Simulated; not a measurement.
# Al2O3: scans of the energy surface, part 3 of 3

Aim: for Al2O3, disturb the structure and relax it again and break the symmetry and see whether a relaxation comes back.

DFT r2SCAN, scalar-relativistic, plane waves, PAW.

**8. Relaxation of the disturbed structure**

File input.yaml:

```yaml
crystal:
  lattice:
    - [4.628954798, 0.0, 0.0]
    - [0.0, 9.608799848, 0.0]
    - [0.0, 0.0, 2.9954281808]
  atoms:
    - { symbol: Al, position: [0.413740636, 0.3285187028, 0.4973333853] }
    - { symbol: Al, position: [0.5838252104, 0.6669189486, 0.4973333853] }
    - { symbol: Al, position: [0.913740636, 0.1669189486, -0.0026666147] }
    - { symbol: Al, position: [0.0838252104, 0.8285187028, -0.0026666147] }
    - { symbol: O, position: [0.7334578865, 0.2241218343, 0.5017777431] }
    - { symbol: O, position: [0.0008113846, 0.0015207828, 0.0017777431] }
    - { symbol: O, position: [0.7681648827, 0.7241218343, 0.0017777431] }
    - { symbol: O, position: [0.2334578865, 0.2789197313, 0.0017777431] }
    - { symbol: O, position: [0.2681648827, 0.7789197313, 0.5017777431] }
    - { symbol: O, position: [0.5008113846, 0.5015207828, 0.5017777431] }
basis:
  ecutwfc: 500
kpoints:
  mp_grid: { grid: [6, 4, 8] }
hamiltonian:
  xc: r2scan
scf:
  occupations: { method: gaussian, width: 0.05 }
output:
  forces: true
  stress: true
  eigenvalues: true
relax:
  adjacent_minimum: "off"
  f_tol: 0.01
  max_steps: 80
  cell: { stress_tol: 0.1 }
```

Command:

```console
$ dft run input.yaml --threads 2 --pin off --max-ram 5120MiB --backend cpu --events-out ev --progress --plain --runs-dir out
```

What it wrote:

```text
Warning: RAYON_NUM_THREADS=2 ignored (pool sized by the plan → 2); use --threads N
Engine: dft, aarch64-unknown-linux-gnu
Pseudopotentials: kind: paw
Pseudopotential: Al, paw, valence charge 3, recommended cutoff 500 eV (meta_gga), Al.paw
Pseudopotential: O, paw, valence charge 6, recommended cutoff 500 eV (meta_gga), O.paw
Functional definition: r2SCAN
  parameter k0 = 0.174
  parameter k1 = 0.065
  parameter a1 = 4.9479
  exchange = r2scan_x(k0 = k0, k1 = k1, a1 = a1)
  correlation = r2scan_c
Crystal: 10 atoms, lattice volume = 133.233 Å³
Basis set: ecut = 500 eV, 3421 PW (Γ), exchange–correlation on 144×288×96 points (64 copies of the dense FFT grid, shifted against one another)
Bands: 34, of which v1, the nominal top of the filled ones, is band 24 counted from 1 (23 counted from 0)
Symmetry: 1 space group operations
Space group: P1 (ITA 1), of the structure as read, at distance tolerance 5.1e-5 Å
k-points: 100 of 192 (time reversal used)
Non-local potential: Al, projectors of the file, l = 0: 2, l = 1: 2, l = 2: 1
Non-local potential: O, projectors of the file, l = 0: 2, l = 1: 2, l = 2: 1
PAW form: soft (Blöchl's): semilocal exchange-correlation on the pseudo side does not see the compensation charge
PAW frozen core: Al, regenerated for the run's functional (the file was generated under x = pbe(κ = 0.804, μ = 0.2195149727645171), c = pbe(β = 0.06672455060314922))
PAW frozen core: O, regenerated for the run's functional (the file was generated under x = pbe(κ = 0.804, μ = 0.2195149727645171), c = pbe(β = 0.06672455060314922))
PAW one-centre angular grid: Al, 302 points (default); XC on 160 Gauss nodes
PAW one-centre angular grid: O, 302 points (default); XC on 160 Gauss nodes
Initial density: superposition of atomic densities (neutral atoms: chi_scale 0, normalization atom), corrected by the library's trained network
Initial wavefunctions: pseudopotential atomic-orbital guess
Functional: x = r2scan, c = r2scan; τ floored in thin density (d = 2e-4 eV/Å³)
SCF iter   1: F=—  HF=-5588.910167 eV  |F-HF|=—  |Δ(HF+E_count)|=         —  Δρ=6.27e-3  dr2=5.54e-2  dr2_τ=6.27e-1  ethr=1.77e-3  ⟨swp⟩=6.6  Hψ=17483  notcnv=0  defer=40
preconditioner: auto → Resta (q_TF=auto, 2.301 Å⁻¹)  ε∞=2.8  [insulator: Δε(μ)=4.261 eV  Ē_g=16.596 eV  σ=0.050 eV  W_gap=1.00  n_scr=22 (ndim 8)  ℏωp=22.3 eV  f_vac=0.143  D(μ)=0.00/eV (n_scr^D=0)  ε∞_Penn≈2.8]
SCF iter   2: F=—  HF=-5589.204215 eV  |F-HF|=—  |Δ(HF+E_count)|=   2.94e-1  Δρ=3.99e-3  dr2=1.30e-2  dr2_τ=1.63e-3  ethr=1.15e-4  ⟨swp⟩=3.0  Hψ=7972  notcnv=0  defer=298
SCF iter   3: F=—  HF=-5589.202520 eV  |F-HF|=—  |Δ(HF+E_count)|=   1.70e-3  Δρ=1.02e-3  dr2=1.53e-3  dr2_τ=2.07e-4  ethr=2.71e-5  ⟨swp⟩=2.9  Hψ=5509  notcnv=0  defer=298
SCF iter   4: F=—  HF=-5589.202303 eV  |F-HF|=—  |Δ(HF+E_count)|=   2.17e-4  Δρ=4.16e-4  dr2=1.80e-4  dr2_τ=3.18e-5  ethr=3.18e-6  ⟨swp⟩=2.0  Hψ=5102  notcnv=0  defer=298
SCF iter   5: F=—  HF=-5589.202284 eV  |F-HF|=—  |Δ(HF+E_count)|=   1.90e-5  Δρ=1.11e-4  dr2=2.39e-5  dr2_τ=1.58e-6  ethr=3.74e-7  ⟨swp⟩=2.0  Hψ=5102  notcnv=0  defer=298
SCF iter   6: F=—  HF=-5589.202295 eV  |F-HF|=—  |Δ(HF+E_count)|=   1.08e-5  Δρ=3.54e-5  dr2=2.31e-6  dr2_τ=9.38e-8  ethr=4.98e-8  ⟨swp⟩=2.3  Hψ=5155  notcnv=0  defer=298
SCF iter   7: F=—  HF=-5589.202296 eV  |F-HF|=—  |Δ(HF+E_count)|=   9.37e-7  Δρ=1.51e-5  dr2=3.36e-7  dr2_τ=1.07e-8  ethr=4.81e-9  ⟨swp⟩=2.1  Hψ=5494  notcnv=0  defer=298
SCF iter   8: F=-5589.202296 eV  HF=-5589.202296 eV  |F-HF|=3.46e-9  |Δ(HF+E_count)|=   2.59e-8  Δρ=3.26e-6  dr2=1.63e-8  dr2_τ=3.55e-10  ethr=2.08e-10  ⟨swp⟩=11.2  Hψ=15460  notcnv=0
SCF 1 converged in 8 iterations: F = -5589.202296 eV  dr2 = 1.63e-8
relax step   1: F+E_penalty+E_count = -5589.20229574 eV  Δ(F+E_penalty+E_count) = +0.000e0 eV  max|allowed force component| = 1.739e0 eV/Å  Δτ_max = 0.0000 Å  P = +0.271 GPa  Ω = 133.233 Å³  (8 SCF iters, dr2 threshold 1.00e-7 eV, accepted)
Crystal: 10 atoms, lattice volume = 133.246 Å³
Initial density: handed on by an earlier stage of this run
Initial wavefunctions: those handed on with the density
iter 1 solved again at ethr=3.94e-6 eV; its pass at ethr=3.10e-3 eV (dr2=1.89e-3 eV) is discarded
SCF iter   1: F=—  HF=-5589.250351 eV  |F-HF|=—  |Δ(HF+E_count)|=         —  Δρ=1.34e-3  dr2=2.23e-3  dr2_τ=8.80e-3  ethr=3.94e-6  ⟨swp⟩=2.1  Hψ=15244  notcnv=0
preconditioner: auto → Resta (q_TF=auto, 2.301 Å⁻¹)  ε∞=2.8  [insulator: Δε(μ)=4.120 eV  Ē_g=16.456 eV  σ=0.050 eV  W_gap=1.00  n_scr=22 (ndim 8)  ℏωp=22.3 eV  f_vac=0.142  D(μ)=0.00/eV (n_scr^D=0)  ε∞_Penn≈2.8]
SCF iter   2: F=—  HF=-5589.249715 eV  |F-HF|=—  |Δ(HF+E_count)|=   6.35e-4  Δρ=6.31e-4  dr2=5.17e-4  dr2_τ=1.33e-5  ethr=3.94e-6  ⟨swp⟩=2.2  Hψ=4547  notcnv=0
SCF iter   3: F=—  HF=-5589.249530 eV  |F-HF|=—  |Δ(HF+E_count)|=   1.86e-4  Δρ=1.26e-4  dr2=1.23e-5  dr2_τ=2.42e-6  ethr=1.08e-6  ⟨swp⟩=2.0  Hψ=5394  notcnv=0
SCF iter   4: F=—  HF=-5589.249533 eV  |F-HF|=—  |Δ(HF+E_count)|=   3.26e-6  Δρ=5.71e-5  dr2=3.11e-6  dr2_τ=4.30e-7  ethr=2.08e-9  ⟨swp⟩=9.1  Hψ=18009  notcnv=0
SCF iter   5: F=-5589.249533 eV  HF=-5589.249533 eV  |F-HF|=6.96e-8  |Δ(HF+E_count)|=   4.22e-7  Δρ=1.46e-5  dr2=2.99e-7  dr2_τ=4.31e-8  ethr=2.08e-9  ⟨swp⟩=5.1  Hψ=13562  notcnv=0
SCF 2 converged in 5 iterations: F = -5589.249533 eV  dr2 = 2.99e-7
relax step   2: F+E_penalty+E_count = -5589.24953331 eV  Δ(F+E_penalty+E_count) = -4.724e-2 eV  max|allowed force component| = 1.094e0 eV/Å  Δτ_max = 0.0067 Å  P = +0.111 GPa  Ω = 133.246 Å³  energy of the carried Pulay correction = -4.683e-6 eV  (5 SCF iters, dr2 threshold 1.00e-6 eV, accepted)
Crystal: 10 atoms, lattice volume = 133.212 Å³
iter 1 solved again at ethr=1.84e-5 eV; its pass at ethr=3.10e-3 eV (dr2=8.85e-3 eV) is discarded
SCF iter   1: F=—  HF=-5589.295793 eV  |F-HF|=—  |Δ(HF+E_count)|=         —  Δρ=2.89e-3  dr2=9.17e-3  dr2_τ=4.59e-2  ethr=1.84e-5  ⟨swp⟩=2.3  Hψ=16260  notcnv=0
preconditioner: auto → Resta (q_TF=auto, 2.301 Å⁻¹)  ε∞=2.8  [insulator: Δε(μ)=4.119 eV  Ē_g=16.459 eV  σ=0.050 eV  W_gap=1.00  n_scr=22 (ndim 8)  ℏωp=22.3 eV  f_vac=0.142  D(μ)=0.00/eV (n_scr^D=0)  ε∞_Penn≈2.8]
SCF iter   2: F=—  HF=-5589.293678 eV  |F-HF|=—  |Δ(HF+E_count)|=   2.12e-3  Δρ=1.40e-3  dr2=2.37e-3  dr2_τ=6.00e-5  ethr=1.84e-5  ⟨swp⟩=3.0  Hψ=6690  notcnv=0
SCF iter   3: F=—  HF=-5589.292873 eV  |F-HF|=—  |Δ(HF+E_count)|=   8.05e-4  Δρ=2.99e-4  dr2=6.32e-5  dr2_τ=1.17e-5  ethr=4.94e-6  ⟨swp⟩=2.0  Hψ=5357  notcnv=0
SCF iter   4: F=—  HF=-5589.292892 eV  |F-HF|=—  |Δ(HF+E_count)|=   1.95e-5  Δρ=1.24e-4  dr2=1.40e-5  dr2_τ=1.88e-6  ethr=1.32e-7  ⟨swp⟩=2.0  Hψ=5395  notcnv=0
SCF iter   5: F=—  HF=-5589.292895 eV  |F-HF|=—  |Δ(HF+E_count)|=   3.40e-6  Δρ=3.78e-5  dr2=2.37e-6  dr2_τ=2.35e-7  ethr=2.92e-8  ⟨swp⟩=2.2  Hψ=5151  notcnv=0
SCF iter   6: F=-5589.292895 eV  HF=-5589.292895 eV  |F-HF|=1.29e-7  |Δ(HF+E_count)|=  2.66e-10  Δρ=1.47e-5  dr2=3.79e-7  dr2_τ=1.43e-8  ethr=2.08e-9  ⟨swp⟩=6.9  Hψ=15407  notcnv=0
SCF 3 converged in 6 iterations: F = -5589.292895 eV  dr2 = 3.79e-7
relax step   3: F+E_penalty+E_count = -5589.29289534 eV  Δ(F+E_penalty+E_count) = -4.336e-2 eV  max|allowed force component| = 2.343e-2 eV/Å  Δτ_max = 0.0167 Å  P = +0.004 GPa  Ω = 133.212 Å³  energy of the carried Pulay correction = +7.200e-6 eV  (6 SCF iters, dr2 threshold 1.00e-6 eV, accepted)
Crystal: 10 atoms, lattice volume = 133.254 Å³
iter 1 solved again at ethr=1.52e-6 eV; its pass at ethr=3.10e-3 eV (dr2=7.29e-4 eV) is discarded
SCF iter   1: F=—  HF=-5589.293096 eV  |F-HF|=—  |Δ(HF+E_count)|=         —  Δρ=7.37e-4  dr2=8.38e-4  dr2_τ=1.41e-2  ethr=1.52e-6  ⟨swp⟩=2.4  Hψ=16320  notcnv=0
preconditioner: auto → Resta (q_TF=auto, 2.301 Å⁻¹)  ε∞=2.8  [insulator: Δε(μ)=4.130 eV  Ē_g=16.454 eV  σ=0.050 eV  W_gap=1.00  n_scr=22 (ndim 8)  ℏωp=22.3 eV  f_vac=0.141  D(μ)=0.00/eV (n_scr^D=0)  ε∞_Penn≈2.8]
SCF iter   2: F=—  HF=-5589.293071 eV  |F-HF|=—  |Δ(HF+E_count)|=   2.51e-5  Δρ=4.42e-4  dr2=3.14e-4  dr2_τ=9.10e-6  ethr=1.52e-6  ⟨swp⟩=2.0  Hψ=6363  notcnv=0
SCF iter   3: F=—  HF=-5589.292989 eV  |F-HF|=—  |Δ(HF+E_count)|=   8.22e-5  Δρ=2.66e-4  dr2=6.30e-5  dr2_τ=1.18e-5  ethr=6.55e-7  ⟨swp⟩=2.0  Hψ=5373  notcnv=0
SCF iter   4: F=—  HF=-5589.292981 eV  |F-HF|=—  |Δ(HF+E_count)|=   7.84e-6  Δρ=8.96e-5  dr2=5.80e-6  dr2_τ=4.71e-7  ethr=1.31e-7  ⟨swp⟩=2.5  Hψ=5313  notcnv=0
SCF iter   5: F=—  HF=-5589.292985 eV  |F-HF|=—  |Δ(HF+E_count)|=   3.85e-6  Δρ=2.43e-5  dr2=1.09e-6  dr2_τ=1.13e-7  ethr=1.21e-8  ⟨swp⟩=2.0  Hψ=5385  notcnv=0
SCF iter   6: F=—  HF=-5589.292985 eV  |F-HF|=—  |Δ(HF+E_count)|=   1.83e-7  Δρ=8.58e-6  dr2=1.13e-7  dr2_τ=2.55e-9  ethr=2.28e-9  ⟨swp⟩=2.4  Hψ=4694  notcnv=0
SCF iter   7: F=-5589.292984 eV  HF=-5589.292984 eV  |F-HF|=8.27e-9  |Δ(HF+E_count)|=   2.28e-8  Δρ=3.87e-6  dr2=1.55e-8  dr2_τ=1.86e-9  ethr=7.15e-11  ⟨swp⟩=6.0  Hψ=13002  notcnv=0
SCF 4 converged in 7 iterations: F = -5589.292984 eV  dr2 = 1.55e-8
relax step   4: F+E_penalty+E_count = -5589.29298448 eV  Δ(F+E_penalty+E_count) = -8.914e-5 eV  max|allowed force component| = 2.268e-2 eV/Å  Δτ_max = 0.0136 Å  P = -0.068 GPa  Ω = 133.254 Å³  energy of the carried Pulay correction = -7.448e-6 eV  (7 SCF iters, dr2 threshold 3.43e-8 eV, accepted)
Crystal: 10 atoms, lattice volume = 133.214 Å³
iter 1 solved again at ethr=8.58e-8 eV; its pass at ethr=3.10e-3 eV (dr2=4.12e-5 eV) is discarded
SCF iter   1: F=—  HF=-5589.293156 eV  |F-HF|=—  |Δ(HF+E_count)|=         —  Δρ=2.16e-4  dr2=4.77e-5  dr2_τ=3.34e-4  ethr=8.58e-8  ⟨swp⟩=2.8  Hψ=16339  notcnv=0
preconditioner: auto → Resta (q_TF=auto, 2.301 Å⁻¹)  ε∞=2.8  [insulator: Δε(μ)=4.120 eV  Ē_g=16.461 eV  σ=0.050 eV  W_gap=1.00  n_scr=22 (ndim 8)  ℏωp=22.3 eV  f_vac=0.141  D(μ)=0.00/eV (n_scr^D=0)  ε∞_Penn≈2.8]
SCF iter   2: F=—  HF=-5589.293183 eV  |F-HF|=—  |Δ(HF+E_count)|=   2.65e-5  Δρ=1.10e-4  dr2=1.26e-5  dr2_τ=9.25e-7  ethr=8.58e-8  ⟨swp⟩=2.0  Hψ=5774  notcnv=0
SCF iter   3: F=—  HF=-5589.293184 eV  |F-HF|=—  |Δ(HF+E_count)|=   1.03e-6  Δρ=4.70e-5  dr2=2.28e-6  dr2_τ=3.99e-7  ethr=2.62e-8  ⟨swp⟩=2.4  Hψ=5837  notcnv=0
SCF iter   4: F=-5589.293184 eV  HF=-5589.293184 eV  |F-HF|=5.65e-8  |Δ(HF+E_count)|=   4.09e-7  Δρ=1.27e-5  dr2=1.12e-7  dr2_τ=1.20e-8  ethr=4.74e-10  ⟨swp⟩=4.7  Hψ=15338  notcnv=0
SCF 5 converged in 4 iterations: F = -5589.293184 eV  dr2 = 1.12e-7
relax step   5: F+E_penalty+E_count = -5589.29318433 eV  Δ(F+E_penalty+E_count) = -1.999e-4 eV  max|allowed force component| = 9.748e-4 eV/Å  Δτ_max = 0.0017 Å  P = +0.002 GPa  Ω = 133.214 Å³  energy of the carried Pulay correction = +6.594e-6 eV  (4 SCF iters, dr2 threshold 2.28e-7 eV, accepted)
Initial wavefunctions: pseudopotential atomic-orbital guess (no wavefunctions were taken with the density)
iter 1 solved again at ethr=1.17e-7 eV; its pass at ethr=3.10e-3 eV (dr2=5.63e-5 eV) is discarded
SCF iter   1: F=—  HF=-5589.293172 eV  |F-HF|=—  |Δ(HF+E_count)|=         —  Δρ=1.26e-5  dr2=1.11e-7  dr2_τ=1.32e-8  ethr=1.17e-7  ⟨swp⟩=3.0  Hψ=26930  notcnv=0
preconditioner: auto → Resta (q_TF=auto, 2.301 Å⁻¹)  ε∞=2.8  [insulator: Δε(μ)=4.123 eV  Ē_g=16.460 eV  σ=0.050 eV  W_gap=1.00  n_scr=22 (ndim 8)  ℏωp=22.3 eV  f_vac=0.141  D(μ)=0.00/eV (n_scr^D=0)  ε∞_Penn≈2.8]
SCF iter   2: F=—  HF=-5589.293173 eV  |F-HF|=—  |Δ(HF+E_count)|=   1.90e-6  Δρ=6.53e-6  dr2=3.27e-8  dr2_τ=2.20e-9  ethr=2.31e-10  ⟨swp⟩=2.6  Hψ=5442  notcnv=0
SCF iter   3: F=—  HF=-5589.293174 eV  |F-HF|=—  |Δ(HF+E_count)|=   2.69e-8  Δρ=2.50e-6  dr2=6.29e-9  dr2_τ=1.03e-9  ethr=6.81e-11  ⟨swp⟩=2.1  Hψ=5096  notcnv=0
SCF iter   4: F=—  HF=-5589.293174 eV  |F-HF|=—  |Δ(HF+E_count)|=   1.09e-9  Δρ=4.83e-7  dr2=4.13e-10  dr2_τ=1.94e-11  ethr=1.31e-11  ⟨swp⟩=2.0  Hψ=5400  notcnv=0
SCF iter   5: F=-5589.293174 eV  HF=-5589.293174 eV  |F-HF|=1.64e-11  |Δ(HF+E_count)|=  3.31e-10  Δρ=2.31e-7  dr2=5.39e-11  dr2_τ=7.31e-12  ethr=1.00e-12  ⟨swp⟩=5.5  Hψ=12341  notcnv=0
SCF 6 converged in 5 iterations: F = -5589.293174 eV  dr2 = 5.39e-11
relax step   6: F+E_penalty+E_count = -5589.29317350 eV  Δ(F+E_penalty+E_count) = +1.083e-5 eV  max|allowed force component| = 9.758e-4 eV/Å  Δτ_max = 0.0000 Å  P = +0.002 GPa  Ω = 133.214 Å³  stress off target by 7.13e-3 GPa  SCF on the basis re-selected at this cell (its energy is not comparable with the rows above)  (5 SCF iters)
basis re-selected at this cell: Δ(F+E_penalty+E_count) = +1.083e-5 eV, ΔP = +0.000 GPa vs the last step (what re-selecting the basis moved, of the pressure what is left beyond the Pulay correction that the steps carried, after the strain that the cell walked since its last selection, with what the two solves' SCF thresholds leave and, on support functions, any second-order correction that the steps lacked; it is no measure of the basis error at this ecutwfc). This SCF's stress stands 7.13e-3 GPa from its target on what of the cell is left free (relax.cell.stress_tol is 1.00e-1 GPa) and its largest allowed force component is 9.76e-4 eV/Å (relax.f_tol is 1.00e-2 eV/Å): within both
SCF converged after 5 iterations
Free energy (F): -5589.293174 eV
Harris-Foulkes:  -5589.293174 eV  (|F-HF|=1.64e-11)
Internal energy: -5589.293174 eV  (E = F + TS)
E sigma→0 (E₀):  -5589.293174 eV
Fermi energy:    4.921302 eV
--- Per-component energies (eV) ---
  E_band       = -212.070967
  E_kinetic    = 1178.750482
  E_local      = -3012.194978  (includes V_loc(G=0)·N_el)
  E_nonlocal   = 322.591736
  E_hartree    = 1131.867425
  E_xc         = -594.651531
  E_vxc        = -771.164266  (∫ρ·V_xc dr)
  E_paw        = -2858.260014  (= ΣΔE_a)
  E_vpaw       = -242.374399  (= ΣTr[D̂ρ^β])
  E_aug_tail   = 0.006257  (compensation charges beyond the density's cutoff)
  E_vtau       = 48.579086  (kinetic-family band-sum trace: ∫τ·v_τ [+ j·A + Jᵃ·Aᵃ] dr)
  E_ewald      = -1756.970472
  E_core_change = -0.432078  (= ΣΔE_core)
  E_smearing   = -0.000000  (= −TS)
  E_closure    = -0.000000  (closes the sum)
  Σ components = -5589.293174   (vs F -5589.293174, Δ=0.00e0)
--- Forces (eV/Å), atoms counted from 1 ---
  atom   1  Al     0.00019770    -0.00006571     0.00013267
  atom   2  Al     0.00090502    -0.00026185     0.00015795
  atom   3  Al    -0.00051867    -0.00026467     0.00017831
  atom   4  Al     0.00001043     0.00025177     0.00010896
  atom   5  O      0.00045181    -0.00026702    -0.00006843
  atom   6  O      0.00051796     0.00002097    -0.00017744
  atom   7  O     -0.00036437    -0.00036928    -0.00005465
  atom   8  O      0.00050691     0.00024829    -0.00005120
  atom   9  O     -0.00073318     0.00039393    -0.00005339
  atom  10  O     -0.00097609     0.00031358    -0.00017824
  max |Σ_I F_I| component: 5.47e-6 eV/Å
--- Stress (GPa, compression-positive) ---
        0.001852       0.000197       0.000022
        0.000197       0.007117       0.000203
        0.000022       0.000203      -0.001499
  P = ⅓ Tr σ = 0.0025 GPa (0.025 kbar)
--- Band table (eV; the first three rows and the last of 100) ---
  k-point 0: bands = ["-17.3368", "-17.2623", "-16.1325", "-16.1160", "-14.6739", "-14.5476", "-4.2602", "-3.6301", "-1.7557", "-1.7092", "-1.3003", "-1.2733", "-1.0846", "-1.0504", "-0.9718", "-0.2960", "-0.2897", "0.4174", "0.7789", "1.0548", "1.5227", "2.2784", "2.7999", "2.8598", "6.9828", "8.8584", "9.7843", "10.0960", "10.6803", "11.4508", "13.0463", "13.9499", "14.2726", "14.6780"]
  k-point 1: bands = ["-17.2425", "-17.1724", "-16.1127", "-16.1006", "-14.6363", "-14.5148", "-4.1153", "-3.5076", "-1.8579", "-1.6835", "-1.6600", "-1.4180", "-1.2429", "-1.1668", "-0.8833", "-0.7054", "-0.4805", "0.4189", "0.7315", "1.0063", "1.6002", "2.2772", "2.4448", "2.5745", "7.5452", "9.2616", "9.9490", "10.6198", "11.0935", "11.6182", "13.5396", "13.8475", "14.0642", "14.9231"]
  k-point 2: bands = ["-16.9859", "-16.9288", "-16.0870", "-16.0834", "-14.5406", "-14.4377", "-3.7276", "-3.1685", "-2.4828", "-2.4008", "-2.1630", "-1.7693", "-1.3697", "-1.2543", "-1.1898", "-0.7094", "-0.6612", "0.3824", "0.6152", "0.8444", "1.7801", "1.7919", "1.9790", "2.2543", "8.7981", "10.0020", "10.3018", "11.5130", "11.7661", "11.8854", "13.7640", "13.9702", "14.5928", "15.0770"]
  k-point 99: bands = ["-16.3108", "-16.3108", "-16.2994", "-16.2994", "-14.3608", "-14.3608", "-4.0918", "-4.0918", "-3.8947", "-3.8945", "-1.4074", "-1.4074", "-1.3606", "-1.3604", "-0.8696", "-0.8693", "0.4665", "0.4665", "0.6750", "0.6751", "1.2366", "1.2368", "2.0106", "2.0108", "10.7813", "10.7817", "11.9000", "11.9004", "11.9613", "11.9616", "12.6702", "12.6702", "13.5037", "13.5046"]
--- Relaxed structure (5 steps of the walk, 5 accepted, 1 SCFs on fresh bases) ---
  F+E_penalty+E_count = -5589.29317350 eV   max|allowed force component| = 9.758e-4 eV/Å   (the final SCF, on the basis selected at the relaxed cell)
  cell:  # Å, volume = 133.2138 Å³
    - [4.62779463636479, -1.0126639772405869e-5, -3.384129239884971e-6]
    - [-2.1020912701045626e-5, 9.609086574408442, -9.513265451115256e-5]
    - [-2.189893082775514e-6, -2.9656464776538093e-5, 2.99566336896618]
  atoms:
    - { symbol: Al, position: [0.41479758373736525, 0.3308130612966962, 0.49998595715101934] }
    - { symbol: Al, position: [0.5851943650777847, 0.669191515006202, 0.49998728153073707] }
    - { symbol: Al, position: [0.9147926462413019, 0.16918974800956832, -2.251030915507672e-5] }
    - { symbol: Al, position: [0.0851923500909592, 0.8308110444637886, -3.66145377381792e-6] }
    - { symbol: O, position: [0.7323978770173805, 0.22253681436822573, 0.4999839043736168] }
    - { symbol: O, position: [9.568675961421763e-7, 1.13162130197994e-6, 4.822665022139467e-5] }
    - { symbol: O, position: [0.7675582781077617, 0.7225619949053447, -6.044246858032529e-6] }
    - { symbol: O, position: [0.23239764570501817, 0.27746494991572873, -1.5811537508277818e-5] }
    - { symbol: O, position: [0.2675625816217409, 0.7774402576566221, 0.4999949105585156] }
    - { symbol: O, position: [0.5001057159330923, 0.4999894823565228, 0.5000477470831859] }
```

Run time: 5.6 min. Hardware: 2 threads of Arm Neoverse V1, shared host; peak memory 0.91 GiB.

Relaxation path:

```
step  energy from step 1 (eV/cell)  largest force component (eV/Å)  pressure (GPa)  volume (Å³)
   1                        0.0000                          1.7390            0.27       133.23
   2                       -0.0472                          1.0944            0.11       133.25
   3                       -0.0906                          0.0234            0.00       133.21
   4                       -0.0907                          0.0227           -0.07       133.25
   5                       -0.0909                          0.0010            0.00       133.21
   6                       -0.0909                          0.0010            0.00       133.21
```

Step 1 is the start. Step 6 repeats the geometry before it on a plane-wave basis chosen anew for that cell, so its energy need not be comparable with the rows above.

|  | before | after | change |
| --- | --- | --- | --- |
| a (Å) | 4.629 | 4.628 | 0.0 % |
| b (Å) | 9.609 | 9.609 | 0.0 % |
| c (Å) | 2.995 | 2.996 | 0.0 % |
| volume (Å³/atom) | 13.32 | 13.32 | 0.0 % |
| shortest distance (Å) | 1.635 | 1.673 | +2.3 % |
| space group (0.01 Å) | P1 | Pnnm | changed |

**9. Summary of results**

This closing draws on all 3 parts. Changes of volume or cell count from the first structure of part 1.

```
                                                                           quantity                                    value
                    cost of the disturbance (symmetry broken, then relaxed, step 3)                            12.0 meV/atom
  end of the relaxation, from the reference (symmetry broken, then relaxed, step 3)                            +0.0 meV/atom
                          final space group (symmetry broken, then relaxed, step 3)  Pnnm (tolerance 0.05 Å; reference Pnnm)
                              volume change (symmetry broken, then relaxed, step 3)                                  -0.01 %
                  cost of the disturbance (test of stability by relaxation, step 6)                             9.1 meV/atom
end of the relaxation, from the reference (test of stability by relaxation, step 6)                            +0.0 meV/atom
                        final space group (test of stability by relaxation, step 6)  Pnnm (tolerance 0.05 Å; reference Pnnm)
                            volume change (test of stability by relaxation, step 6)                                  -0.01 %
```

Symmetry broken, then relaxed, step 3: it comes back to the reference (within 1.5 meV/atom), so the structure resists this disturbance. Test of stability by relaxation, step 6: the relaxation returns to the undisturbed structure, within 1.5 meV/atom: a sign of a true local minimum against this disturbance.
